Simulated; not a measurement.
# TaN: Se on a N site, part 2 of 4

Aim: put Se on a N site into a supercell of TaN (P6/mmm host), relax it, and see where its spin, its levels and any extra charge sit.

DFT PBE, scalar-relativistic, plane waves, PAW. The steps go on from the part before.

## (4) The neutral defect

File input.yaml:

```yaml
crystal:
  lattice:
    - [7.7865, 4.495538, 0.0]
    - [-7.7865, 4.495538, 0.0]
    - [0.0, 0.0, 8.724]
  atoms:
    - { symbol: Ta, position: [-0.0268259814, 0.0276406404, 0.0001426885] }
    - { symbol: Ta, position: [0.000773388, 1.04354e-05, 0.3339001915] }
    - { symbol: Ta, position: [0.0007786717, -2.6036e-06, 0.6662079682] }
    - { symbol: Ta, position: [0.3324954992, 0.6682675602, -0.000125229] }
    - { symbol: Ta, position: [0.3338920199, 0.6668867969, 0.3337280719] }
    - { symbol: Ta, position: [0.3338962651, 0.6668692224, 0.6659858723] }
    - { symbol: Ta, position: [0.6688046262, 0.3320208479, 7.68522e-05] }
    - { symbol: Ta, position: [0.6684547942, 0.3323099854, 0.3358264087] }
    - { symbol: Ta, position: [0.6684584874, 0.3322990569, 0.6644491795] }
    - { symbol: Ta, position: [0.3361116665, 0.3357058273, 0.1666277167] }
    - { symbol: Ta, position: [0.3347192268, 0.3351191498, 0.5000119935] }
    - { symbol: Ta, position: [0.3360908137, 0.3356890218, 0.833409209] }
    - { symbol: Ta, position: [0.6662406031, -0.0004056616, 0.1683832185] }
    - { symbol: Ta, position: [0.6696619814, -0.0005981154, 0.5000053463] }
    - { symbol: Ta, position: [0.666238709, -0.0004384316, 0.8316326581] }
    - { symbol: Ta, position: [-0.0109735181, 0.6470466775, 0.1765701943], spin: 0.2 }
    - { symbol: Ta, position: [0.0007208579, 0.6678822288, 0.5000170834] }
    - { symbol: Ta, position: [-0.0109764348, 0.6470145034, 0.8234662201], spin: 0.2 }
    - { symbol: Ta, position: [0.3537967883, 1.0117741947, 0.1765648053], spin: 0.2 }
    - { symbol: Ta, position: [0.3328777164, 1.0000391931, 0.5000256952] }
    - { symbol: Ta, position: [0.3538203878, 1.0117662294, 0.8234869847], spin: 0.2 }
    - { symbol: Ta, position: [0.6650996521, 0.6646869728, 0.1666364627] }
    - { symbol: Ta, position: [0.6656519422, 0.6660241364, 0.5000139393] }
    - { symbol: Ta, position: [0.6651092888, 0.6647039385, 0.8334030635] }
    - { symbol: Ta, position: [0.0011953603, 0.3345430279, 0.1683967238] }
    - { symbol: Ta, position: [0.001343624, 0.3311236313, 0.5000151831] }
    - { symbol: Ta, position: [0.0012117889, 0.3345269533, 0.8316391819] }
    - { symbol: Se, position: [0.1196326683, 0.8811932386, -6.5401e-06], spin: 0.2 }
    - { symbol: "N", position: [0.1322722253, 0.8685015732, 0.3330498286] }
    - { symbol: "N", position: [0.1322643483, 0.8684876549, 0.6669896658] }
    - { symbol: "N", position: [0.4637515103, 0.5370477764, 2.8501e-05] }
    - { symbol: "N", position: [0.4646079075, 0.5361720498, 0.3328154495] }
    - { symbol: "N", position: [0.4646088596, 0.5361638272, 0.6672647208] }
    - { symbol: "N", position: [0.8009045481, 0.1998562857, -2.20073e-05] }
    - { symbol: "N", position: [0.7997431728, 0.2010260175, 0.3344493218] }
    - { symbol: "N", position: [0.7997502099, 0.2010067453, 0.6655933485] }
    - { symbol: "N", position: [0.4103298039, 0.2071042823, 1.29807e-05] }
    - { symbol: "N", position: [0.4073262191, 0.206063721, 0.3368086914] }
    - { symbol: "N", position: [0.4073300964, 0.2060645244, 0.6632243783] }
    - { symbol: "N", position: [0.7221198275, 0.8626542638, 2.7605e-06] }
    - { symbol: "N", position: [0.7385863826, 0.8673058878, 0.3332514959] }
    - { symbol: "N", position: [0.7385967794, 0.8673136343, 0.6667138737] }
    - { symbol: "N", position: [0.068652888, 0.5338502598, 3.62707e-05] }
    - { symbol: "N", position: [0.0718800001, 0.5324187616, 0.3389797688] }
    - { symbol: "N", position: [0.0718859992, 0.5324135135, 0.6611018334] }
    - { symbol: "N", position: [0.1381093143, 0.2786762784, 2.5001e-06] }
    - { symbol: "N", position: [0.1334548928, 0.2621965953, 0.3332363531] }
    - { symbol: "N", position: [0.1334503479, 0.2621789031, 0.6667269191] }
    - { symbol: "N", position: [0.4669232315, -0.067874801, 5.12226e-05] }
    - { symbol: "N", position: [0.4683614707, -0.0711083363, 0.3390016235] }
    - { symbol: "N", position: [0.4683695441, -0.0711242046, 0.6610651696] }
    - { symbol: "N", position: [0.7937031261, 0.5904932324, 1.72022e-05] }
    - { symbol: "N", position: [0.7947398049, 0.5934485516, 0.3367779069] }
    - { symbol: "N", position: [0.7947437069, 0.5934367689, 0.6632498135] }
magnetization:
  spin_polarized: true
basis:
  ecutwfc: 420
  fft_grid_basis: typed
kpoints:
  mp_grid: { grid: [3, 3, 2] }
hamiltonian:
  xc: pbe
  pseudopotentials: { kind: paw }
scf:
  occupations: { method: gaussian, width: 0.05 }
output:
  forces: true
  stress: false
  eigenvalues: true
  bader: true
  write_density: true
  volumetric_format: npy
  populations: true
```

The run is started by

```sh
dft run input.yaml --threads 8 --pin off --max-ram 16384MiB --backend cpu --events-out ev --progress --plain --runs-dir out
```

Output:

```text
Warning: RAYON_NUM_THREADS=8 ignored (pool sized by the plan → 8); use --threads N
[... 10 set-up lines as earlier in the session ...]
Crystal: 54 atoms, lattice volume = 610.759 Å³
Basis set: ecut = 420 eV, 11873 PW (Γ), exchange–correlation on 128×128×120 points (8 copies of the dense FFT grid, shifted against one another)
Bands: 303, of which v1, the nominal top of the filled ones, is band 249 counted from 1 (248 counted from 0)
[... 2 set-up lines as earlier in the session ...]
Magnetic group: BNS 1.1 (UNI 1), of the structure as read, at distance tolerance 8.5e-5 Å
k-points: 10 of 18 (time reversal used)
[... 7 set-up lines as earlier in the session ...]
Initial density: superposition of atomic densities (chi_scale 0.1, normalization cell, long waves kept (reshape's long-wave potential 0.08 eV rms))
Starting moments: Σ|m| = 1 μB on 5 of 54 sites
[... 2 set-up lines as earlier in the session ...]
SCF iter   1: F=—  HF=-283685.604186 eV  |F-HF|=—  |Δ(HF+E_count)|=         —  Δρ=3.65e-2 (↑3.65e-2 ↓3.61e-2)  dr2=4.18e1  dr2_m=2.68e-2  M=0.015 μB ∫|m|=0.170 μB  β_m=0.30  ethr=3.10e-3  ⟨swp⟩=5.8  Hψ=20473  notcnv=0  defer=228
Mixer restart at iter 1: flushing history
preconditioner: auto → Resta (q_TF=auto, 2.636 Å⁻¹)  ε∞=7.2  [insulator: Δε(μ)=0.123 eV  Ē_g=9.941 eV  σ=0.050 eV  W_gap=0.69  n_scr=198 (ndim 8)  ℏωp=24.7 eV  f_vac=0.000  D(μ)=4.00/eV (n_scr^D=20)  ε∞_Penn≈7.2]
spin=Collinear: Resta preconditioning applied to the charge; magnetization (m = ρ↑ − ρ↓) channel mixes plain (no charge-response kernel on spin).
SCF iter   2: F=—  HF=-283679.430522 eV  |F-HF|=—  |Δ(HF+E_count)|=    6.17e0  Δρ=2.15e-2 (↑2.15e-2 ↓2.13e-2)  dr2=1.08e1  dr2_m=1.38e-2  M=0.006 μB ∫|m|=0.138 μB  β_m=0.46  ethr=3.10e-3  ⟨swp⟩=2.6  Hψ=9767  notcnv=0  defer=969
[... 8 lines left out ...]
SCF iter  11: F=—  HF=-283679.826226 eV  |F-HF|=—  |Δ(HF+E_count)|=   3.38e-7  Δρ=2.54e-6 (↑2.51e-6 ↓2.54e-6)  dr2=1.45e-7  dr2_m=1.03e-11  M=-0.000 μB ∫|m|=0.000 μB  β_m=0.69  ethr=4.97e-10  ⟨swp⟩=2.0  Hψ=8772  notcnv=0  defer=974
SCF iter  12: F=—  HF=-283679.826226 eV  |F-HF|=—  |Δ(HF+E_count)|=   3.22e-8  Δρ=7.94e-7 (↑7.87e-7 ↓7.94e-7)  dr2=1.59e-8  dr2_m=5.44e-12  M=-0.000 μB ∫|m|=0.000 μB  β_m=0.79  ethr=2.92e-11  ⟨swp⟩=2.0  Hψ=8770  notcnv=0  defer=974
SCF iter  13: F=-283679.826226 eV  HF=-283679.826226 eV  |F-HF|=1.11e-9  |Δ(HF+E_count)|=   2.03e-8  Δρ=2.07e-7 (↑2.04e-7 ↓2.07e-7)  dr2=1.56e-9  dr2_m=3.68e-13  M=-0.000 μB ∫|m|=0.000 μB  ethr=3.20e-12  ⟨swp⟩=9.8  Hψ=25311  notcnv=0
SCF 1 converged in 13 iterations: F = -283679.826226 eV  dr2 = 1.56e-9
WARN: the starting moments were not kept: the SCF closed with an absolute magnetisation of 2.8e-6 μB, where they sum to 1 μB in size (5 sites). That is at most 0.1 of that sum. Measured as dr2_m measures the in/out step, that magnetisation stands 8.7e-14 eV from none, at or under the dr2_threshold of 1.0e-7 eV: it is no larger than a step whose dr2_m would equal this threshold. The system may hold no moment; this SCF shows only that its start led to no more than that. To try another start: raise the starting moments (crystal.atoms[].spin, magnetization.per_species, magnetization.initial_magnetization, or on a non-collinear deck that types none of these the spinor_matrix: blocks that start its atoms; where the total moment is fixed, keep their sum and leave initial_magnetization as it is; typed ones take the place of any that the run laid by itself, positive ones on a crystal's lanthanoids without a Hubbard term where scf.initial_density.shell_occupations: [] is typed) or, if the notice of its spin-set hold's release reads "site moments contracting" or "site moments show no strong build", lengthen the hold (scf.mixing.spin_hold: { on: { confirm: 4 } }). Each may lead to a state that holds a moment. A second SCF, from the converged charge density, with the starting moments and any scf.initial_density.shell_occupations laid on it anew, would have followed, and was not run: the deck does not ask for one (magnetization.retry_lost_moments is false, the default). To let it run, set magnetization.retry_lost_moments: true and run the deck again, where that key's refused combinations let it; where memory then withholds it, that run's warning says so.
SCF converged after 13 iterations
Magnetization: -0.0000 μB (248.5000 up, 248.5000 down)
Absolute magnetization: 0.0000 μB (∫|ρ↑−ρ↓|, with the PAW one-centre terms)
Spin contamination: 0.0000 ħ² per cell (⟨S²⟩ above its minimum at these occupations)
Per-site moments (μB) at R_I (Å): [(-5.91869734817725e-8, 0.8194553150449689), (-2.4379374254445475e-9, 0.8421479328785921), (-7.738127454468011e-11, 0.8421314756916461), (-2.9125689175126317e-8, 0.8430543921989233), (2.8791090653879753e-9, 0.8397036478470024), (4.2798923577237375e-9, 0.8396692224917642), (-1.67069464447855e-8, 0.8303514352805744), (6.306876749110117e-9, 0.838887376040437), (6.455563952759407e-9, 0.8388917415879142), (2.6648149671355666e-8, 0.8850082910210844), (-2.4343953788673467e-8, 0.8805914018282484), (2.722710242919499e-8, 0.8849308912909337), (7.716568585007742e-9, 0.8793874961249653), (-1.674168151854653e-8, 0.8753511702158029), (6.466631055506412e-9, 0.8792809891335509), (-5.9482753624844097e-8, 0.8645184818144036), (-5.828465352480361e-9, 0.8886163936129214), (-5.984257801981403e-8, 0.8643615791470274), (-5.911077149778402e-8, 0.8644924876240662), (-6.764548939093805e-9, 0.8886159069167323), (-5.834205226046401e-8, 0.8644350665523381), (2.7102324920367856e-8, 0.8850492677093935), (-2.4467097770030894e-8, 0.8806864674008041), (2.692568712695513e-8, 0.8849799064951268), (6.4674387549324815e-9, 0.8793300083129962), (-1.703860161110378e-8, 0.8754002440677535), (7.335472464820919e-9, 0.879179736325173), (4.6140011489815875e-8, 0.9407942536287375), (4.365627494246766e-8, 0.8447681919234425), (4.221856508123797e-8, 0.8447278871191585), (1.2104013246197802e-8, 0.8430543921989233), (1.5692894822458e-10, 0.8397036478470024), (-1.3324154309736225e-9, 0.8396692224917642), (-4.186030240368846e-9, 0.8487994377657815), (-4.563095128971141e-9, 0.8433788848661521), (-4.305701990430109e-9, 0.8434119154878377), (4.150342999917307e-8, 0.8303580597282785), (1.9257568782812217e-8, 0.838887376040437), (1.8779134864769832e-8, 0.8388917415879142), (4.821486378338062e-9, 0.8195416223125684), (3.758199492708758e-9, 0.8421510867208808), (2.9331718282124885e-9, 0.8421329196482502), (5.547876194613996e-8, 0.8474951054271617), (3.0540595220786955e-8, 0.8418747154409886), (2.9485443685226865e-8, 0.8418397751844514), (4.830901063268988e-9, 0.8194553150449689), (4.063739968682859e-9, 0.8421479328785921), (3.132209894967243e-9, 0.8421314756916461), (5.6402806084527744e-8, 0.8475435270390774), (3.06817041035097e-8, 0.8418538008015929), (2.987858480782106e-8, 0.8418317806420954), (4.1369245781102146e-8, 0.8303514352805744), (1.8777845629867442e-8, 0.8389166209219706), (1.8961123018581193e-8, 0.8389179480820391)]
Free energy (F): -283679.826226 eV
Harris-Foulkes:  -283679.826226 eV  (|F-HF|=1.11e-9)
Internal energy: -283679.820018 eV  (E = F + TS)
E sigma→0 (E₀):  -283679.823122 eV
Entropy (-TS):   -0.006208 eV (-0.115 meV/atom)
Fermi energy:    20.196825 eV
--- Per-component energies (eV) ---
  E_band       = -2049.386751
  E_kinetic    = 13529.299421
  E_local      = -20028.980885  (includes V_loc(G=0)·N_el)
  E_nonlocal   = 990.641997
  E_hartree    = 7236.513905
  E_xc         = -7613.612273
  E_vxc        = -7659.916022  (∫ρ·V_xc dr)
  E_paw        = -231947.765760  (= ΣΔE_a)
  E_vpaw       = -3353.465332  (= ΣTr[D̂ρ^β])
  E_aug_tail   = 0.007035  (compensation charges beyond the density's cutoff)
  E_ewald      = -45845.923459
  E_smearing   = -0.006208  (= −TS)
  E_closure    = 0.000000  (closes the sum)
  Σ components = -283679.826226   (vs F -283679.826226, Δ=0.00e0)
--- Forces (eV/Å), atoms counted from 1 ---
  atom   1  Ta     0.00236255    -0.00481551    -0.01306780
  atom   2  Ta     0.00021374    -0.00012127     0.00030636
  atom   3  Ta    -0.00197877     0.00027306    -0.00719117
  atom   4  Ta    -0.00633540     0.00175840     0.01647105
  atom   5  Ta     0.00108035    -0.00070118     0.01956323
  atom   6  Ta    -0.00082065     0.00054690     0.01905017
  atom   7  Ta    -0.00089981    -0.00271701    -0.00473106
  atom   8  Ta     0.00052655     0.00211448    -0.01764417
  atom   9  Ta     0.00036834     0.00231113    -0.01248552
  atom  10  Ta    -0.00116094     0.00445473     0.00606571
  atom  11  Ta     0.00336507     0.00506938     0.00086259
  atom  12  Ta     0.00062439     0.00666010    -0.00904432
  atom  13  Ta    -0.00115126     0.00103239     0.00228516
  atom  14  Ta     0.00010429     0.00569154     0.00183427
  atom  15  Ta    -0.00048293     0.00420868     0.00079335
  atom  16  Ta     0.00554183     0.00713982    -0.00513589
  atom  17  Ta    -0.00106665     0.00235835     0.00165057
  atom  18  Ta     0.00239394     0.00887240     0.00711586
  atom  19  Ta    -0.00362570    -0.01078171     0.00005386
  atom  20  Ta    -0.00223509     0.00012652     0.00039373
  atom  21  Ta    -0.00501391    -0.01000850    -0.00262278
  atom  22  Ta    -0.00328567    -0.00764186     0.00400922
  atom  23  Ta     0.00403858    -0.00309829     0.00074388
  atom  24  Ta    -0.00071317    -0.00938948    -0.00774881
  atom  25  Ta    -0.00715486    -0.00252605    -0.00189583
  atom  26  Ta     0.00387308    -0.00378881     0.00075362
  atom  27  Ta    -0.00625616    -0.00406688    -0.00030676
  atom  28  Se     0.01894975    -0.00028897     0.00289934
  atom  29  N     -0.00008386     0.00135284     0.00656620
  atom  30  N      0.00130433     0.00258660    -0.00340949
  atom  31  N      0.00133868    -0.00037657    -0.00623068
  atom  32  N      0.00064477     0.00013938    -0.00918104
  atom  33  N      0.00109217     0.00046993    -0.00588876
  atom  34  N     -0.00235729     0.00187786     0.00611806
  atom  35  N      0.00245097     0.00010371     0.00867675
  atom  36  N      0.00103379     0.00047808    -0.00595241
  atom  37  N     -0.00043703    -0.00449656     0.00277402
  atom  38  N      0.00131021     0.00086072    -0.00413882
  atom  39  N      0.00143748    -0.00088812     0.01037128
  atom  40  N     -0.00014138     0.00218614     0.00476033
  atom  41  N     -0.00331082     0.00220720     0.00179849
  atom  42  N     -0.00127520     0.00113239     0.01051941
  atom  43  N     -0.00033292     0.00501073    -0.00632752
  atom  44  N     -0.00057473     0.00226362    -0.00620166
  atom  45  N      0.00116445     0.00062267    -0.01071358
  atom  46  N      0.00385566     0.00278970     0.00546766
  atom  47  N     -0.00216758    -0.00083114     0.00441274
  atom  48  N     -0.00181527    -0.00045693     0.00921462
  atom  49  N      0.00449702    -0.00433108    -0.00830771
  atom  50  N     -0.00046099    -0.00139375    -0.00902571
  atom  51  N     -0.00112170    -0.00108622    -0.00596301
  atom  52  N      0.00048766     0.00470953     0.00203260
  atom  53  N     -0.00273464    -0.00414357     0.00103382
  atom  54  N     -0.00505279    -0.00346296     0.00461655
  max |Σ_I F_I| component: 1.25e-5 eV/Å
--- Band table (eV; the first three rows and the last of 20) ---
[... 4 lines left out ...]
--- Löwdin populations: 54 sites ---
  site symbol       q [e]    m [muB]
     0     Ta     12.6107    -0.0000
     1     Ta     12.3806    -0.0000
     2     Ta     12.3805    -0.0000
     3     Ta     12.3854    -0.0000
     4     Ta     12.4008     0.0000
     5     Ta     12.4007     0.0000
     6     Ta     12.3738    -0.0000
     7     Ta     12.4051     0.0000
     8     Ta     12.4052     0.0000
     9     Ta     12.1439     0.0000
    10     Ta     12.1419    -0.0000
    11     Ta     12.1439     0.0000
    12     Ta     12.1630     0.0000
    13     Ta     12.1350    -0.0000
    14     Ta     12.1630     0.0000
    15     Ta     12.2914    -0.0000
    16     Ta     12.1548    -0.0000
    17     Ta     12.2914    -0.0000
    18     Ta     12.2915    -0.0000
    19     Ta     12.1547    -0.0000
    20     Ta     12.2916    -0.0000
    21     Ta     12.1439     0.0000
    22     Ta     12.1420    -0.0000
    23     Ta     12.1439     0.0000
    24     Ta     12.1630     0.0000
    25     Ta     12.1351    -0.0000
    26     Ta     12.1629     0.0000
    27     Se     15.7594     0.0000
    28      N      5.6976     0.0000
    29      N      5.6977     0.0000
    30      N      5.6763     0.0000
    31      N      5.6764    -0.0000
    32      N      5.6764    -0.0000
    33      N      5.6892    -0.0000
    34      N      5.6826    -0.0000
    35      N      5.6826    -0.0000
    36      N      5.6890     0.0000
    37      N      5.6711     0.0000
    38      N      5.6711     0.0000
    39      N      5.6750     0.0000
    40      N      5.6837     0.0000
    41      N      5.6837     0.0000
    42      N      5.6826     0.0000
    43      N      5.6645     0.0000
    44      N      5.6645     0.0000
    45      N      5.6749     0.0000
    46      N      5.6837     0.0000
    47      N      5.6837     0.0000
    48      N      5.6825     0.0000
    49      N      5.6645     0.0000
    50      N      5.6645     0.0000
    51      N      5.6890     0.0000
    52      N      5.6710     0.0000
    53      N      5.6710     0.0000
  spilling = 0.005216 (of n_electrons = 497.000000)
--- Bader charges: 54 sites ---
  site symbol  charge [e]  shift [e]    m [muB]
     0     Ta      1.0539     0.0028     0.0000
     1     Ta      1.3113     0.0025     0.0000
     2     Ta      1.3121     0.0025     0.0000
     3     Ta      1.2750     0.0023     0.0000
     4     Ta      1.2291     0.0027     0.0000
     5     Ta      1.2291     0.0027     0.0000
     6     Ta      1.3623     0.0030     0.0000
     7     Ta      1.2499     0.0027     0.0000
     8     Ta      1.2513     0.0027     0.0000
     9     Ta      1.8632     0.0002     0.0000
    10     Ta      1.8779     0.0006     0.0000
    11     Ta      1.8634     0.0002     0.0000
    12     Ta      1.8553     0.0003     0.0000
    13     Ta      1.9065     0.0008     0.0000
    14     Ta      1.8553     0.0003     0.0000
    15     Ta      1.7310     0.0003     0.0000
    16     Ta      1.8499     0.0003     0.0000
    17     Ta      1.7310     0.0003     0.0000
    18     Ta      1.7307     0.0003     0.0000
    19     Ta      1.8500     0.0003     0.0000
    20     Ta      1.7305     0.0003     0.0000
    21     Ta      1.8634     0.0002     0.0000
    22     Ta      1.8777     0.0006     0.0000
    23     Ta      1.8634     0.0002     0.0000
    24     Ta      1.8554     0.0003     0.0000
    25     Ta      1.9061     0.0008     0.0000
    26     Ta      1.8554     0.0003     0.0000
    27     Se     -1.0685     0.0031     0.0000
    28      N     -1.6509     0.0004     0.0000
    29      N     -1.6509     0.0004     0.0000
    30      N     -1.6499     0.0011     0.0000
    31      N     -1.6628     0.0013     0.0000
    32      N     -1.6628     0.0013     0.0000
    33      N     -1.6782     0.0007     0.0000
    34      N     -1.6649     0.0011     0.0000
    35      N     -1.6648     0.0011     0.0000
    36      N     -1.6537     0.0009     0.0000
    37      N     -1.6708     0.0015     0.0000
    38      N     -1.6708     0.0015     0.0000
    39      N     -1.6781     0.0019     0.0000
    40      N     -1.6660     0.0010     0.0000
    41      N     -1.6661     0.0010     0.0000
    42      N     -1.6582     0.0009     0.0000
    43      N     -1.6647     0.0016     0.0000
    44      N     -1.6647     0.0016     0.0000
    45      N     -1.6781     0.0019     0.0000
    46      N     -1.6660     0.0010     0.0000
    47      N     -1.6661     0.0010     0.0000
    48      N     -1.6583     0.0009     0.0000
    49      N     -1.6647     0.0016     0.0000
    50      N     -1.6648     0.0016     0.0000
    51      N     -1.6538     0.0009     0.0000
    52      N     -1.6708     0.0015     0.0000
    53      N     -1.6707     0.0015     0.0000
  estimated error of the sums over rays = 9.2e-4 e
```

Run time: 4.3 min. Hardware: 8 threads of Arm Neoverse V2, shared host; peak memory 7.6 GiB.

Density of the defect cell less that of the perfect one in a lattice plane of the grid's cell (edges 8.99 and 8.99 Å, at 0.000 of the third edge), which holds Ta and Se and N.

Values in e/Å³, 12 rows by 12 columns:
```
-1.44  5.41 11.09 -0.47  0.05  1.89  1.97  0.05 -0.39  1.83  0.66 -0.71
 0.45 10.57 -2.33 -0.79  0.17  0.83  0.17 -0.72 -0.98  1.65  0.07 -0.11
 0.20 -0.48 -0.79 -0.09  0.20  0.09 -0.10 -0.67 -0.46  0.01 -0.82 -0.73
-0.03  0.05  0.18  0.17  0.04 -0.06  0.20  0.07 -0.01 -0.59 -2.12 -0.65
-0.56  1.91  0.85  0.03 -0.09  1.10  1.99 -0.48  0.07  2.05  1.89  0.03
-1.75  1.96  0.17 -0.10  0.19  1.95 -1.98 -0.80  0.23  1.08  0.21 -0.78
-0.54  0.05 -0.72 -0.67  0.06 -0.49 -0.80 -0.12 -0.10  0.09 -0.09 -0.72
-0.02 -0.39 -0.94 -0.44 -0.01  0.08  0.24 -0.13  0.05  0.27  0.16  0.05
 0.06  1.80  1.65  0.02 -0.59  2.07  1.11  0.04  0.24  0.89  1.90 -0.42
 0.29  0.66  0.07 -0.82 -2.15  1.88  0.21 -0.09  0.15  1.87 -1.59 -0.73
 2.10 -0.67 -0.11 -0.73 -0.66  0.03 -0.78 -0.71  0.04 -0.43 -0.73  1.05
 1.33 -1.43  0.47  0.20 -0.03 -0.55 -1.71 -0.53 -0.02  0.06  0.30  2.09
```
Columns run along the first of these edges and rows up along the second, over one cell in 12 and 12 even steps from the bottom left corner. Atoms in the plane (fractional): Ta at (0.97, 0.03), Ta at (0.33, 0.67), Ta at (0.67, 0.33), Se at (0.12, 0.88), N at (0.46, 0.54), N at (0.80, 0.20), N at (0.41, 0.21), N at (0.72, 0.86), N at (0.07, 0.53), N at (0.14, 0.28), N at (0.47, 0.93), N at (0.79, 0.59).

(Continued in part 3 of 4.)
